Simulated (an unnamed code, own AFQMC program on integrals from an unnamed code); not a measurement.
# WGe+ (doublet): quantum Monte Carlo beside coupled cluster at distance W1–Ge2 = 4.429 Å, def2-TZVP, part 2 of 3

unnamed code, Gaussian basis, and an in-house AFQMC program on its integrals; all values are calculated; def2-TZVP, frozen cores.

## (3) CCSDT(Q) on UHF

The input, in.yaml:

```yaml
crystal:
  periodic: [false, false, false]
  atoms:
    - {symbol: W, position_ang: [0.000000, 0.000000, 0.000000]}
    - {symbol: Ge, position_ang: [0.000000, 0.000000, 4.429000]}
basis:
  gaussian: {orbitals: def2-TZVP}
total_charge: 1
magnetization: {spin_polarized: true, initial_magnetization: 1}
correlation: {method: ccsdt_q, electrons: outside_noble_gas}
```

The run is started by

```
dft run in.yaml --threads 1 --pin off --events-out ev --progress --plain --max-ram 16896MiB --backend cuda --devices 0, --max-vram 18GiB
```

Log:

```text
Functional definition: HF
  name "HF"
  cite "Fock, Z. Phys. 61, 126 (1930) doi:10.1007/BF01340294"
  parent pbe
  exchange = exact_x
  correlation = 0
1069 factors; integrals over basis functions are off by at most 5.9e-7 eV
mean field evaluation 1: about -58252.4890 eV, gradient 2.6e1 eV
mean field evaluation 2: about -58252.5047 eV, gradient 2.5e1 eV
mean field evaluation 4: about -58259.4139 eV, gradient 1.4e1 eV
mean field evaluation 8: about -58265.8563 eV, gradient 1.9e0 eV
mean field evaluation 16: about -58267.3265 eV, gradient 3.2e0 eV
mean field evaluation 32: about -58268.7996 eV, gradient 1.2e0 eV
mean field evaluation 64: about -58114.5177 eV, gradient 1.2e2 eV
mean field evaluation 96: about -58269.4184 eV, gradient 1.8e0 eV
mean field evaluation 128: about -58269.8884 eV, gradient 4.9e-4 eV
mean field evaluation 160: about -58269.4795 eV, gradient 5.3e-3 eV
mean field evaluation 192: about -58269.8774 eV, gradient 1.4e-1 eV
mean field evaluation 224: about -58269.8881 eV, gradient 5.5e-2 eV
mean field evaluation 256: about -58267.9500 eV, gradient 9.4e-3 eV
mean field evaluation 288: about -58267.9500 eV, gradient 2.5e-3 eV
mean field evaluation 320: about -58268.6869 eV, gradient 1.6e0 eV
mean field evaluation 352: about -58269.0123 eV, gradient 8.7e-2 eV
mean field evaluation 384: about -58268.9294 eV, gradient 1.6e-1 eV
mean field evaluation 416: about -58268.5025 eV, gradient 9.9e-1 eV
mean field evaluation 448: about -58265.8876 eV, gradient 3.1e0 eV
mean field evaluation 480: about -58268.9464 eV, gradient 5.9e-2 eV
mean field evaluation 512: about -58268.9932 eV, gradient 1.8e-4 eV
mean field evaluation 544: about -58268.2307 eV, gradient 5.9e0 eV
mean field evaluation 576: about -58269.3080 eV, gradient 1.1e0 eV
mean field evaluation 608: about -58269.5987 eV, gradient 7.1e-1 eV
mean field evaluation 640: about -58269.8878 eV, gradient 2.2e-1 eV
mean field evaluation 672: about -58269.8878 eV, gradient 7.2e-2 eV
mean field evaluation 704: about -58269.4234 eV, gradient 4.2e-1 eV
mean field evaluation 736: about -58269.8883 eV, gradient 4.2e-2 eV
mean field evaluation 768: about -58265.7046 eV, gradient 9.9e-2 eV
mean field evaluation 800: about -58265.7211 eV, gradient 4.1e-1 eV
mean field evaluation 832: about -58268.8271 eV, gradient 3.3e-2 eV
mean field evaluation 864: about -58269.4329 eV, gradient 2.1e0 eV
mean field evaluation 896: about -58269.1868 eV, gradient 2.3e-1 eV
mean field evaluation 928: about -58266.5328 eV, gradient 1.8e1 eV
mean field evaluation 960: about -58269.6167 eV, gradient 1.7e-1 eV
mean field evaluation 992: about -58269.3555 eV, gradient 3.0e-6 eV
mean field evaluation 1024: about -58267.1908 eV, gradient 1.4e1 eV
mean field evaluation 1056: about -58268.0524 eV, gradient 1.1e1 eV
mean field evaluation 1088: about -58269.8361 eV, gradient 5.5e-1 eV
mean field evaluation 1120: about -58269.6317 eV, gradient 5.3e-1 eV
mean field evaluation 1152: about -58269.8806 eV, gradient 7.8e-1 eV
mean field evaluation 1184: about -58269.8874 eV, gradient 4.1e-2 eV
mean field evaluation 1216: about -58269.8758 eV, gradient 1.4e-1 eV
mean field evaluation 1248: about -58269.8593 eV, gradient 6.1e-1 eV
mean field evaluation 1280: about -58269.8875 eV, gradient 1.9e-2 eV
mean field evaluation 1312: about -58269.4383 eV, gradient 4.8e-1 eV
mean field evaluation 1344: about -58269.8354 eV, gradient 1.7e-3 eV
mean field evaluation 1376: about -58269.6681 eV, gradient 4.0e-1 eV
mean field evaluation 1408: about -58269.8877 eV, gradient 1.9e-2 eV
mean field evaluation 1440: about -58269.8348 eV, gradient 3.4e-2 eV
mean field evaluation 1472: about -58269.8807 eV, gradient 7.8e-1 eV
mean field evaluation 1504: about -58269.8880 eV, gradient 5.0e-5 eV
mean field evaluation 1536: about -58269.6713 eV, gradient 1.3e-1 eV
mean field evaluation 1568: about -58269.8354 eV, gradient 1.1e0 eV
mean field evaluation 1600: about -58269.2966 eV, gradient 1.2e0 eV
mean field evaluation 1632: about -58269.8881 eV, gradient 2.7e-2 eV
mean field evaluation 1664: about -58269.8871 eV, gradient 3.0e-2 eV
mean field evaluation 1696: about -58269.8879 eV, gradient 1.2e-1 eV
mean field evaluation 1728: about -58269.8820 eV, gradient 9.3e-2 eV
mean field evaluation 1760: about -58269.8266 eV, gradient 1.4e0 eV
mean field evaluation 1792: about -58267.6008 eV, gradient 4.8e-1 eV
mean field evaluation 1824: about -58268.5374 eV, gradient 7.6e0 eV
mean field evaluation 1856: about -58269.8162 eV, gradient 2.6e0 eV
mean field evaluation 1888: about -58269.8758 eV, gradient 2.1e-1 eV
mean field evaluation 1920: about -58269.3125 eV, gradient 2.3e0 eV
mean field evaluation 1952: about -58269.8828 eV, gradient 3.0e-3 eV
mean field evaluation 1984: about -58269.8825 eV, gradient 7.8e-2 eV
mean field evaluation 2016: about -58269.8856 eV, gradient 3.2e-1 eV
mean field evaluation 2048: about -58269.8882 eV, gradient 5.8e-2 eV
mean field evaluation 2080: about -58269.4339 eV, gradient 1.8e0 eV
mean field evaluation 2112: about -58269.4984 eV, gradient 3.7e-1 eV
mean field evaluation 2144: about -58269.7695 eV, gradient 4.3e-1 eV
mean field evaluation 2176: about -58269.7705 eV, gradient 6.3e-2 eV
mean field evaluation 2208: about -58269.8361 eV, gradient 3.7e-3 eV
mean field evaluation 2240: about -58269.8880 eV, gradient 5.4e-2 eV
mean field evaluation 2272: about -58269.8784 eV, gradient 3.7e-1 eV
mean field evaluation 2304: about -58269.8287 eV, gradient 1.8e-1 eV
mean field evaluation 2336: about -58269.5735 eV, gradient 5.6e0 eV
mean field evaluation 2368: about -58269.7669 eV, gradient 2.7e-2 eV
mean field evaluation 2400: about -58269.8883 eV, gradient 1.8e-2 eV
mean field evaluation 2432: about -58267.9824 eV, gradient 9.7e0 eV
mean field evaluation 2464: about -58269.8810 eV, gradient 3.8e-2 eV
mean field evaluation 2496: about -58269.8827 eV, gradient 4.8e-2 eV
mean field evaluation 2528: about -58269.6452 eV, gradient 2.3e0 eV
mean field evaluation 2560: about -58269.8436 eV, gradient 3.2e-1 eV
mean field evaluation 2592: about -58269.8118 eV, gradient 1.3e0 eV
mean field evaluation 2624: about -58269.7054 eV, gradient 3.0e-1 eV
mean field evaluation 2656: about -58269.7115 eV, gradient 2.6e-1 eV
mean field evaluation 2688: about -58269.5800 eV, gradient 5.8e-1 eV
mean field evaluation 2720: about -58269.7006 eV, gradient 2.1e-1 eV
mean field evaluation 2752: about -58269.8354 eV, gradient 1.6e-2 eV
mean field evaluation 2784: about -58269.7907 eV, gradient 2.9e-1 eV
mean field evaluation 2816: about -58269.6003 eV, gradient 1.5e0 eV
mean field evaluation 2848: about -58269.8362 eV, gradient 8.9e-3 eV
mean field evaluation 2880: about -58269.4228 eV, gradient 1.3e0 eV
mean field evaluation 2912: about -58269.4285 eV, gradient 7.1e-1 eV
mean field evaluation 2944: about -58269.5312 eV, gradient 1.3e-2 eV
mean field evaluation 2976: about -58268.2549 eV, gradient 9.2e0 eV
mean field evaluation 3008: about -58269.5091 eV, gradient 1.2e-1 eV
mean field evaluation 3040: about -58269.2413 eV, gradient 2.3e0 eV
mean field evaluation 3072: about -58269.4566 eV, gradient 1.5e0 eV
mean field evaluation 3104: about -58269.0216 eV, gradient 1.9e-1 eV
mean field evaluation 3136: about -58269.0408 eV, gradient 6.7e-3 eV
mean field evaluation 3168: about -58269.1455 eV, gradient 1.7e0 eV
mean field evaluation 3200: about -58269.2817 eV, gradient 9.5e-1 eV
mean field evaluation 3232: about -58269.0141 eV, gradient 3.3e-1 eV
mean field evaluation 3264: about -58268.8915 eV, gradient 2.5e-1 eV
mean field evaluation 3296: about -58268.9527 eV, gradient 2.0e-1 eV
mean field evaluation 3328: about -58269.4746 eV, gradient 1.7e-1 eV
mean field evaluation 3360: about -58269.4791 eV, gradient 7.7e-3 eV
mean field evaluation 3392: about -58267.7934 eV, gradient 1.1e1 eV
mean field evaluation 3424: about -58267.4648 eV, gradient 1.0e1 eV
mean field evaluation 3456: about -58268.5725 eV, gradient 7.6e0 eV
mean field evaluation 3488: about -58266.9371 eV, gradient 9.6e0 eV
mean field evaluation 3520: about -58266.3423 eV, gradient 7.2e0 eV
mean field evaluation 3552: about -58268.1451 eV, gradient 1.1e1 eV
mean field evaluation 3584: about -58266.3377 eV, gradient 1.1e1 eV
mean field evaluation 3616: about -58267.6216 eV, gradient 1.2e1 eV
mean field evaluation 3648: about -58267.1908 eV, gradient 1.4e1 eV
mean field evaluation 3680: about -58267.5603 eV, gradient 1.1e1 eV
mean field evaluation 3712: about -58267.7589 eV, gradient 1.0e1 eV
mean field evaluation 3744: about -58269.6174 eV, gradient 3.0e-6 eV
mean field evaluation 3776: about -58267.8393 eV, gradient 9.6e0 eV
mean field evaluation 3808: about -58266.8176 eV, gradient 1.2e1 eV
mean field evaluation 3840: about -58266.5782 eV, gradient 1.0e1 eV
mean field evaluation 3872: about -58266.8316 eV, gradient 1.2e1 eV
mean field evaluation 3904: about -58268.4835 eV, gradient 6.4e0 eV
mean field evaluation 3936: about -58267.5800 eV, gradient 1.1e1 eV
mean field evaluation 3968: about -58267.9896 eV, gradient 5.5e0 eV
mean field evaluation 4000: about -58267.5974 eV, gradient 1.0e1 eV
mean field evaluation 4032: about -58266.9577 eV, gradient 9.7e0 eV
mean field evaluation 4064: about -58267.1928 eV, gradient 6.6e0 eV
mean field evaluation 4096: about -58268.1996 eV, gradient 9.4e0 eV
mean field evaluation 4128: about -58265.2001 eV, gradient 1.1e1 eV
mean field evaluation 4160: about -58269.0042 eV, gradient 1.1e1 eV
mean field evaluation 4192: about -58267.7060 eV, gradient 9.9e0 eV
mean field evaluation 4224: about -58267.7625 eV, gradient 1.2e1 eV
mean field evaluation 4256: about -58266.5040 eV, gradient 8.6e0 eV
mean field evaluation 4288: about -58269.4265 eV, gradient 2.3e-1 eV
mean field -58269.88837020 eV, -2141.3789008561 hartree, gradient 5.7e-9 eV, S^2 3.639426; 78 other end points of the search recorded, 0 dependent functions left out
determinant -58269.88837020 eV, -2141.3789008561 hartree, with singles and doubles -58273.58118810 eV, -2141.5146094105 hartree
determinant -58269.88803557 eV, -2141.3788885586 hartree, with singles and doubles -58273.58081114 eV, -2141.5145955577 hartree
determinant -58269.88282620 eV, -2141.3786971177 hartree, with singles and doubles -58273.57932674 eV, -2141.5145410070 hartree
determinant -58269.87969115 eV, -2141.3785819067 hartree, with singles and doubles -58273.58157903 eV, -2141.5146237770 hartree
determinant -58269.83611556 eV, -2141.3769805333 hartree, with singles and doubles -58273.54031076 eV, -2141.5131071961 hartree
determinant -58269.83583971 eV, -2141.3769703960 hartree, with singles and doubles -58273.54430077 eV, -2141.5132538261 hartree
determinant -58269.83549795 eV, -2141.3769578365 hartree, with singles and doubles -58273.54051658 eV, -2141.5131147601 hartree
determinant -58269.76698331 eV, -2141.3744399701 hartree, with singles and doubles -58273.40653207 eV, -2141.5081909201 hartree
determinant -58269.75792845 eV, -2141.3741072102 hartree, with singles and doubles -58273.40226878 eV, -2141.5080342468 hartree
determinant -58269.67190204 eV, -2141.3709457979 hartree, with singles and doubles -58273.45877202 eV, -2141.5101107025 hartree
determinant -58269.67118252 eV, -2141.3709193561 hartree, with singles and doubles -58273.46355058 eV, -2141.5102863115 hartree
determinant -58269.61744154 eV, -2141.3689444114 hartree, with singles and doubles -58273.47020969 eV, -2141.5105310292 hartree
determinant -58269.54997324 eV, -2141.3664649970 hartree, with singles and doubles -58273.36821032 eV, -2141.5067826215 hartree
determinant -58269.54918531 eV, -2141.3664360413 hartree, with singles and doubles -58273.36913612 eV, -2141.5068166443 hartree
determinant -58269.53123017 eV, -2141.3657762020 hartree, with singles and doubles -58273.29191749 eV, -2141.5039789120 hartree
determinant -58269.48148841 eV, -2141.3639482261 hartree, with singles and doubles -58273.41034534 eV, -2141.5083310549 hartree
determinant -58269.45349797 eV, -2141.3629195964 hartree, with singles and doubles -58273.09745976 eV, -2141.4968327219 hartree
determinant -58269.44139173 eV, -2141.3624747003 hartree, with singles and doubles -58273.08512357 eV, -2141.4963793754 hartree
determinant -58269.39648804 eV, -2141.3608245199 hartree, with singles and doubles -58273.44988958 eV, -2141.5097842792 hartree
determinant -58269.35551233 eV, -2141.3593186904 hartree, with singles and doubles -58273.42866968 eV, -2141.5090044621 hartree
determinant -58269.19445346 eV, -2141.3533998860 hartree, with singles and doubles -58272.93560485 eV, -2141.4908846637 hartree
determinant -58269.15766757 eV, -2141.3520480295 hartree, with singles and doubles -58272.90516203 eV, -2141.4897659110 hartree
determinant -58269.04528755 eV, -2141.3479181399 hartree, with singles and doubles -58272.98332884 eV, -2141.4926384881 hartree
determinant -58269.04509284 eV, -2141.3479109844 hartree, with singles and doubles -58272.99144053 eV, -2141.4929365872 hartree
determinant -58269.04103202 eV, -2141.3477617522 hartree, with singles and doubles -58272.98129047 eV, -2141.4925635793 hartree
determinant -58269.01254542 eV, -2141.3467148890 hartree, with singles and doubles -58273.03420062 eV, -2141.4945079915 hartree
determinant -58268.99321799 eV, -2141.3460046190 hartree, with singles and doubles -58273.01382520 eV, -2141.4937592086 hartree
determinant -58268.93932530 eV, -2141.3440240991 hartree, with singles and doubles -58272.98580502 eV, -2141.4927294861 hartree
determinant -58268.82733516 eV, -2141.3399085375 hartree, with singles and doubles -58273.11930580 eV, -2141.4976355491 hartree
determinant -58268.80722647 eV, -2141.3391695568 hartree, with singles and doubles -58272.61830437 eV, -2141.4792240862 hartree
determinant -58267.94998385 eV, -2141.3076664715 hartree, with singles and doubles -58272.13229389 eV, -2141.4613635304 hartree
determinant -58269.88837020 eV, -2141.3789008561 hartree, with singles and doubles -58273.55063111 eV, -2141.5134864621 hartree
determinant -58269.88803557 eV, -2141.3788885586 hartree, with singles and doubles -58273.55041028 eV, -2141.5134783466 hartree
determinant -58269.88282620 eV, -2141.3786971177 hartree, with singles and doubles -58273.54721038 eV, -2141.5133607526 hartree
determinant -58269.87969115 eV, -2141.3785819067 hartree, with singles and doubles -58273.54832073 eV, -2141.5134015569 hartree
determinant -58269.83611556 eV, -2141.3769805333 hartree, with singles and doubles -58273.51155494 eV, -2141.5120504393 hartree
determinant -58269.83583971 eV, -2141.3769703960 hartree, with singles and doubles -58273.51632208 eV, -2141.5122256283 hartree
determinant -58269.83549795 eV, -2141.3769578365 hartree, with singles and doubles -58273.51431627 eV, -2141.5121519162 hartree
determinant -58269.76698331 eV, -2141.3744399701 hartree, with singles and doubles -58273.35947432 eV, -2141.5064615797 hartree
determinant -58269.75792845 eV, -2141.3741072102 hartree, with singles and doubles -58273.35242390 eV, -2141.5062024813 hartree
determinant -58269.67190204 eV, -2141.3709457979 hartree, with singles and doubles -58273.42987023 eV, -2141.5090485817 hartree
determinant -58269.67118252 eV, -2141.3709193561 hartree, with singles and doubles -58273.43737823 eV, -2141.5093244954 hartree
determinant -58269.61744154 eV, -2141.3689444114 hartree, with singles and doubles -58273.44214785 eV, -2141.5094997759 hartree
determinant -58269.54997324 eV, -2141.3664649970 hartree, with singles and doubles -58273.29555838 eV, -2141.5041127119 hartree
determinant -58269.54918531 eV, -2141.3664360413 hartree, with singles and doubles -58273.29717069 eV, -2141.5041719634 hartree
determinant -58269.53123017 eV, -2141.3657762020 hartree, with singles and doubles -58273.26359513 eV, -2141.5029380843 hartree
determinant -58269.48148841 eV, -2141.3639482261 hartree, with singles and doubles -58273.37885209 eV, -2141.5071736993 hartree
determinant -58269.45349797 eV, -2141.3629195964 hartree, with singles and doubles -58273.05119962 eV, -2141.4951326935 hartree
determinant -58269.44139173 eV, -2141.3624747003 hartree, with singles and doubles -58273.04106554 eV, -2141.4947602726 hartree
determinant -58269.39648804 eV, -2141.3608245199 hartree, with singles and doubles -58273.40676011 eV, -2141.5081993002 hartree
determinant -58269.35551233 eV, -2141.3593186904 hartree, with singles and doubles -58273.37915123 eV, -2141.5071846925 hartree
determinant -58269.19445346 eV, -2141.3533998860 hartree, with singles and doubles -58272.85332228 eV, -2141.4878608350 hartree
determinant -58269.15766757 eV, -2141.3520480295 hartree, with singles and doubles -58272.86375094 eV, -2141.4882440812 hartree
determinant -58269.04528755 eV, -2141.3479181399 hartree, with singles and doubles -58272.95861218 eV, -2141.4917301677 hartree
determinant -58269.04509284 eV, -2141.3479109844 hartree, with singles and doubles -58272.96327716 eV, -2141.4919016024 hartree
determinant -58269.04103202 eV, -2141.3477617522 hartree, with singles and doubles -58272.95627059 eV, -2141.4916441157 hartree
determinant -58269.01254542 eV, -2141.3467148890 hartree, with singles and doubles -58272.98404850 eV, -2141.4926649350 hartree
determinant -58268.99321799 eV, -2141.3460046190 hartree, with singles and doubles -58272.96840459 eV, -2141.4920900322 hartree
determinant -58268.93932530 eV, -2141.3440240991 hartree, with singles and doubles -58272.93539863 eV, -2141.4908770852 hartree
determinant -58268.82733516 eV, -2141.3399085375 hartree, with singles and doubles -58273.05790665 eV, -2141.4953791720 hartree
determinant -58269.88837020 eV, -2141.3789008561 hartree, with singles and doubles -58273.88929566 eV, -2141.5259321548 hartree
determinant -58269.88803557 eV, -2141.3788885586 hartree, with singles and doubles -58273.88015164 eV, -2141.5255961180 hartree
determinant -58269.88282620 eV, -2141.3786971177 hartree, with singles and doubles -58273.89650047 eV, -2141.5261969267 hartree
determinant -58269.87969115 eV, -2141.3785819067 hartree, with singles and doubles -58273.87098856 eV, -2141.5252593811 hartree
determinant -58269.83611556 eV, -2141.3769805333 hartree, with singles and doubles -58273.82048904 eV, -2141.5234035580 hartree
determinant -58269.83583971 eV, -2141.3769703960 hartree, with singles and doubles -58273.81935970 eV, -2141.5233620554 hartree
determinant -58269.83549795 eV, -2141.3769578365 hartree, with singles and doubles -58273.81959399 eV, -2141.5233706655 hartree
determinant -58269.76698331 eV, -2141.3744399701 hartree, with singles and doubles -58273.76776739 eV, -2141.5214660730 hartree
determinant -58269.75792845 eV, -2141.3741072102 hartree, with singles and doubles -58273.75833609 eV, -2141.5211194794 hartree
determinant -58269.67190204 eV, -2141.3709457979 hartree, with singles and doubles -58273.84861618 eV, -2141.5244372113 hartree
determinant -58269.67118252 eV, -2141.3709193561 hartree, with singles and doubles -58273.84399550 eV, -2141.5242674045 hartree
determinant -58269.61744154 eV, -2141.3689444114 hartree, with singles and doubles -58273.85380636 eV, -2141.5246279469 hartree
determinant -58269.54997324 eV, -2141.3664649970 hartree, with singles and doubles -58273.81690529 eV, -2141.5232718575 hartree
determinant -58269.54918531 eV, -2141.3664360413 hartree, with singles and doubles -58273.81965516 eV, -2141.5233729135 hartree
determinant -58269.53123017 eV, -2141.3657762020 hartree, with singles and doubles -58273.73651827 eV, -2141.5203176892 hartree
determinant -58269.48148841 eV, -2141.3639482261 hartree, with singles and doubles -58273.80974010 eV, -2141.5230085417 hartree
determinant -58269.45349797 eV, -2141.3629195964 hartree, with singles and doubles -58273.36426314 eV, -2141.5066375653 hartree
determinant -58269.44139173 eV, -2141.3624747003 hartree, with singles and doubles -58273.36175829 eV, -2141.5065455138 hartree
determinant -58269.39648804 eV, -2141.3608245199 hartree, with singles and doubles -58273.83524018 eV, -2141.5239456524 hartree
determinant -58269.35551233 eV, -2141.3593186904 hartree, with singles and doubles -58273.83583351 eV, -2141.5239674568 hartree
determinant -58268.82733516 eV, -2141.3399085375 hartree, with singles and doubles -58273.66611280 eV, -2141.5177303359 hartree
determinant -58269.19445346 eV, -2141.3533998860 hartree, with singles and doubles -58273.32994778 eV, -2141.5053764993 hartree
determinant -58269.15766757 eV, -2141.3520480295 hartree, with singles and doubles -58273.29348544 eV, -2141.5040365330 hartree
determinant -58269.04528755 eV, -2141.3479181399 hartree, with singles and doubles -58272.98977496 eV, -2141.4928753786 hartree
determinant -58269.04509284 eV, -2141.3479109844 hartree, with singles and doubles -58272.99119917 eV, -2141.4929277173 hartree
determinant -58269.04103202 eV, -2141.3477617522 hartree, with singles and doubles -58272.98839149 eV, -2141.4928245371 hartree
determinant -58269.01254542 eV, -2141.3467148890 hartree, with singles and doubles -58273.88973078 eV, -2141.5259481451 hartree
determinant -58268.99321799 eV, -2141.3460046190 hartree, with singles and doubles -58273.95547113 eV, -2141.5283640581 hartree
determinant -58268.93932530 eV, -2141.3440240991 hartree, with singles and doubles -58273.82270662 eV, -2141.5234850526 hartree
determinant -58268.80722647 eV, -2141.3391695568 hartree, with singles and doubles -58272.67213003 eV, -2141.4812021426 hartree
determinant -58267.94998385 eV, -2141.3076664715 hartree, with singles and doubles -58272.30956879 eV, -2141.4678782628 hartree
determinant -58267.56801197 eV, -2141.2936292636 hartree, with singles and doubles -58271.98622802 eV, -2141.4559957088 hartree
18 core orbitals not correlated: weight in the atoms' cores, before any rotation towards them, 0.999 or more for the frozen orbitals, at most 0.000 for the correlated occupied ones
[... 1 line left out ...]
second order -2.72258592 eV of doubles, -0.00000000 eV of singles
[... 374 lines left out ...]
the amplitudes didn't converge, or were refused; trying again from the screening CCSD amplitudes
[... 362 lines left out ...]
Error: not converged in 300 cycles: update norm 1.387e-3, energy change 4.348e-5 eV, smallest ratio of the change in the update to the step in singles and doubles: 1.0e-2
```

It took 3.1 min on 1 × NVIDIA H100 80GB HBM3 with 1 thread of AMD EPYC 7R13 (Zen 3), shared host; peak host memory 1.7 GiB.

The run did not converge; it gives no energy for the table.

(Continued in part 3 of 3.)
